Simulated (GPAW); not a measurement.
**HfMoC2 in GPAW: the effect of target pressure**

Crystal: HfMoC2.

```
Hf Mo C
1.0
     3.19142    0.00000    0.00000
     0.00000    3.19142    0.00000
     0.00000    0.00000    4.48516
Hf Mo C
1 1 2
Direct
  0.00000 0.00000 0.00000
  0.50000 0.50000 0.50000
  0.50000 0.50000 0.00000
  0.00000 0.00000 0.50000
```

The cell comes from a database or a generator and needn't be the stable form of this composition.

Alike in all runs:

```yaml
Program: GPAW 26.7.0
Task: relaxation of cell and atoms
Functional: PBEsol
Potentials_or_basis: PAW data sets generated in the run's folder for this functional
Cutoff: 800 eV
Basis: pw
k_mesh: 6 × 6 × 4
Occupations: fermi-dirac, width 0.05 eV
Spin: no spin polarisation
```

Each run relaxes the cell or the atoms first.

```csv
target pressure,target pressure,relaxed volume (Å³/atom)
0 GPa,-,11.14
2 GPa,2 GPa,11.06
5 GPa,5 GPa,10.96
10 GPa,10 GPa,10.79
20 GPa,20 GPa,?
30 GPa,30 GPa,10.22
```

What does the run with target pressure 20 GPa give?

Relaxed volume 10.49 Å³/atom.

Worked out: In Murnaghan's law V^(-B') rises as a straight line in P. The other rows fit best with B' = 3.3, V0 = 11.14 Å³/atom and B0 = 302 GPa, which gives 10.49 Å³/atom at 20 GPa, against the run's 10.49.

Caveats: the real-space grid changes only in steps as the cell moves.

Timing: 6 timed runs behind this (PBEsol cell relaxation; inputs of 4 atoms) needed 3.2 to 3.7 min of wall time each (median 3.4 min), on one thread of Arm Neoverse V2. The hosts were shared with other jobs.
